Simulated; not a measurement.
Debugging a convergence test of the k-point mesh of TePd3, space group Cmmm (the Python package of the program (0.2.0)).

`kconv.py`
```python
"""Convergence of TePd3 with the k-point mesh."""

import dft
from tabulate import tabulate


def main() -> None:
    lattice = dft.Lattice.of(
        (2.480263, -2.492426, 0.0),
        (2.480263, 2.492426, 0.0),
        (0.0, 0.0, 5.695334),
    )
    sites = [
        ("Te", (0.0, 0.0, 0.0)),
        ("Pd", (0.5, 0.5, 0.74809)),
        ("Pd", (0.0, 0.0, 0.5)),
        ("Pd", (0.5, 0.5, 0.25191)),
    ]
    structure = dft.Crystal(lattice=lattice)
    for symbol, position in sites:
        structure = structure.atom(symbol, position)

    calculation = (
        structure.calculation()
        .functional("r2scan")
        .pseudopotentials("paw")
        .basis(600)
        .occupations("Marzari-Vanderbilt", width=0.1)
        .scf(max_iterations=4)
    )

    rows = []
    for value in [(2, 2, 2), (3, 3, 2), (4, 4, 3), (5, 5, 3), (6, 6, 4), (8, 8, 5)]:
        summary = calculation.kpoints(*value).run(threads=1, pin="off").report
        rows.append((value, summary["free_energy_ev"] / len(summary["lattice"]["sites"]), summary["n_iterations"], summary["n_kpoints"]))

    print(tabulate(rows, headers=["mesh", "F/atom (eV)", "iterations", "k-points"], floatfmt=".4f", tablefmt="simple"))

    # differences from the last row
    for row in rows[:-1]:
        shift = 1000 * (row[1] - rows[-1][1])
        print(f"{row[0]}: {shift:+.2f} meV/atom" + ("  (within 5 meV)" if abs(shift) < 5 else ""))


if __name__ == "__main__":
    main()
```

Output of `python kconv.py`:
```text
Traceback (most recent call last):
  File "kconv.py", line 46, in <module>
    main()
    ~~~~^^
  File "kconv.py", line 34, in main
    summary = calculation.kpoints(*value).run(threads=1, pin="off").report
              ~~~~~~~~~~~~~~~~~~~~~~~~~~~~~~~^^^^^^^^^^^^^^^^^^^^^^
  ...
dft.NonConvergedError: did not converge after 4 iterations: dr2 = 3.60e-3 (threshold 1.00e-7), under the density mixer `msr1`, which `scf.mixing.algorithm: auto` chose by the deck's other keys (type `scf.mixing.algorithm: msr1` to keep it); raise `scf.max_iter`, which need not help a stalled SCF, or adjust the mixing (`scf.mixing`) or, under a smearing, its width (`scf.occupations.width`, in either direction: another width is another result); this SCF holds its density and magnetisation to the symmetry operations that it keeps, and cannot end on a state that breaks one of them: if the state sought breaks one, re-run with `crystal.symmetry.detect: false`, without `crystal.symmetry.time_reversal: true`, on a non-collinear deck whose state breaks time reversal, with `crystal.symmetry.time_reversal: false` beside it (there exact exchange or a DFT+U term alone can polarise the run; a magnetic state wants starting moments), where the deck allows it (that run may end on another state, and need not converge either); this run sums exchange and correlation on more points than the dense box has (`basis.xc_grid`), where a deck that converges on the dense box may not converge: try another [...]
```
(Library frames cut from the traceback.)

Why does it end like this?

The fault: the SCF is allowed too few iterations. The correction:

```diff
--- before
+++ after
@@ -28,3 +28,2 @@
         .occupations("Marzari-Vanderbilt", width=0.1)
-        .scf(max_iterations=4)
     )
```

The mended script runs so:

`python kconv.py` gives:
```text
mesh         F/atom (eV)    iterations    k-points
---------  -------------  ------------  ----------
(2, 2, 2)     -6987.9935            10           6
(3, 3, 2)     -6988.2407             9           8
(4, 4, 3)     -6988.1614             8          14
(5, 5, 3)     -6988.1412             9          18
(6, 6, 4)     -6988.1499             9          39
(8, 8, 5)     -6988.1578             9          63
(2, 2, 2): +164.33 meV/atom
(3, 3, 2): -82.88 meV/atom
(4, 4, 3): -3.56 meV/atom  (within 5 meV)
(5, 5, 3): +16.60 meV/atom
(6, 6, 4): +7.89 meV/atom
```

Caveats:
- Within a few hundredths of an angstrom the cell has the higher group P4/mmm; the lower one is a small distortion.
- A row within the bound is followed by one outside it, so the series isn't shown to be converged.
- This cell is a computed structure, which may not be the phase found in nature.
- Shifts are counted from the finest mesh, which is itself no proven limit.
- Finished in 66 s on 1 thread of Arm Neoverse V1 (shared host), peak memory 0.67 GiB.
